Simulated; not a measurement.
**Ionisation of Os: one atom, several choices of exchange strength α**

Aim: the ionisation energy of Os ([Xe] 4f14 5d6 6s2) to Os⁺ ([Xe] 4f14 5d6 6s1) for each choice of exchange strength α, and which comes nearest the tabulated value.

The numbers are computed with a radial shooting solver on a logarithmic mesh, Libxc functionals (Dirac Kohn-Sham, spin-unpolarised, spherical densities, finite nucleus; open shells are shared between the two j in proportion to 2j + 1), except any that are marked as measured or tabulated.

### Step 1. What is computed

- element: osmium (Z = 76)
- charge: 0
- electrons: 76
- configuration: [Xe] 4f14 5d6 6s2
- ion: Os⁺, [Xe] 4f14 5d6 6s1
- choices: α = 0.586; α = 0.667; α = 0.8; α = 0.802; α = 0.825; α = 0.998

The outer shells:

Os
```
[Xe] core
4f [↑↓][↑↓][↑↓][↑↓][↑↓][↑↓][↑↓]
5d [↑↓][↑ ][↑ ][↑ ][↑ ]
6s [↑↓]
```

Os⁺
```
[Xe] core
4f [↑↓][↑↓][↑↓][↑↓][↑↓][↑↓][↑↓]
5d [↑↓][↑ ][↑ ][↑ ][↑ ]
6s [↑ ]
```

### Step 2. α = 0.586: Os

Input:

```text
Z 76
configuration [Xe] 4f14 5d6 6s2
relativity Dirac
functional xalpha 0.586
spin unpolarised
j_filling average
nucleus finite rms 5.4126 fm
c 137.035999084
```

### Step 3. α = 0.586: Os⁺

Settings, as their differences from step 2:

```diff
@@ -1,3 +1,3 @@
 Z 76
-configuration [Xe] 4f14 5d6 6s2
+configuration [Xe] 4f14 5d6 6s1
 relativity Dirac
```

### Step 4. α = 0.667: Os

Input:

```text
Z 76
configuration [Xe] 4f14 5d6 6s2
relativity Dirac
functional xalpha 0.667
spin unpolarised
j_filling average
nucleus finite rms 5.4126 fm
c 137.035999084
```

### Step 5. α = 0.667: Os⁺

Settings, as their differences from step 4:

```diff
@@ -1,3 +1,3 @@
 Z 76
-configuration [Xe] 4f14 5d6 6s2
+configuration [Xe] 4f14 5d6 6s1
 relativity Dirac
```

### Step 6. α = 0.8: Os

Input:

```text
Z 76
configuration [Xe] 4f14 5d6 6s2
relativity Dirac
functional xalpha 0.8
spin unpolarised
j_filling average
nucleus finite rms 5.4126 fm
c 137.035999084
```

### Step 7. α = 0.8: Os⁺

Settings, as their differences from step 6:

```diff
@@ -1,3 +1,3 @@
 Z 76
-configuration [Xe] 4f14 5d6 6s2
+configuration [Xe] 4f14 5d6 6s1
 relativity Dirac
```

### Step 8. α = 0.802: Os

Input:

```text
Z 76
configuration [Xe] 4f14 5d6 6s2
relativity Dirac
functional xalpha 0.802
spin unpolarised
j_filling average
nucleus finite rms 5.4126 fm
c 137.035999084
```

### Step 9. α = 0.802: Os⁺

Settings, as their differences from step 8:

```diff
@@ -1,3 +1,3 @@
 Z 76
-configuration [Xe] 4f14 5d6 6s2
+configuration [Xe] 4f14 5d6 6s1
 relativity Dirac
```

### Step 10. α = 0.825: Os

Input:

```text
Z 76
configuration [Xe] 4f14 5d6 6s2
relativity Dirac
functional xalpha 0.825
spin unpolarised
j_filling average
nucleus finite rms 5.4126 fm
c 137.035999084
```

### Step 11. α = 0.825: Os⁺

Settings, as their differences from step 10:

```diff
@@ -1,3 +1,3 @@
 Z 76
-configuration [Xe] 4f14 5d6 6s2
+configuration [Xe] 4f14 5d6 6s1
 relativity Dirac
```

### Step 12. α = 0.998: Os

Input:

```text
Z 76
configuration [Xe] 4f14 5d6 6s2
relativity Dirac
functional xalpha 0.998
spin unpolarised
j_filling average
nucleus finite rms 5.4126 fm
c 137.035999084
```

### Step 13. α = 0.998: Os⁺

Settings, as their differences from step 12:

```diff
@@ -1,3 +1,3 @@
 Z 76
-configuration [Xe] 4f14 5d6 6s2
+configuration [Xe] 4f14 5d6 6s1
 relativity Dirac
```

What does the calculation give? Wanted: for each run, exchange strength α; E(Os); Δ-SCF; −ε(HOMO); <r> HOMO; error.

The runs gave:

```
exchange strength α  E(Os) (hartree)  Δ-SCF (eV)  −ε(HOMO) (eV)  <r> HOMO (bohr)  error (eV)
          α = 0.586      -17221.8471       8.233          4.010            1.919       -0.20
          α = 0.667      -17261.0291       8.798          4.868            1.873       +0.36
            α = 0.8      -17325.5721       9.766          6.249            2.926       +1.33
          α = 0.802      -17326.5447       9.781          6.262            2.925       +1.34
          α = 0.825      -17337.7330       9.954          6.421            2.910       +1.52
          α = 0.998      -17422.1348      11.298          7.670            2.801       +2.86
```

The NIST Atomic Spectra Database lists 8.438 eV (measured). The smallest miss is that of α = 0.586 (-0.20 eV), the largest that of α = 0.998 (+2.86 eV). The ionisation energies span 3.06 eV, the total energies of Os 5450 eV: most of the change in the total cancels in the difference. α = 2/3 is LDA exchange; there is no correlation term. The tabulated value is met near α = 0.62. Spin polarisation and multiplet splitting are left out, so open shells lie too high by an amount that depends on their filling. Sharing an open shell by 2j + 1 raises it above the true ground level by a part of the spin-orbit splitting, which enters the differences from NIST. The highest level changes shell from one choice to another, so −ε(HOMO) and Δ-SCF need not concern the same electron.

**Sources of the measured values.**

NIST Atomic Spectra Database reports: ionisation energy of Os 8.43823 eV.

Time and hardware: 12 timed runs behind this took 0.2 to 0.22 s of wall time each (median 0.21 s), on one thread (processor not recorded).
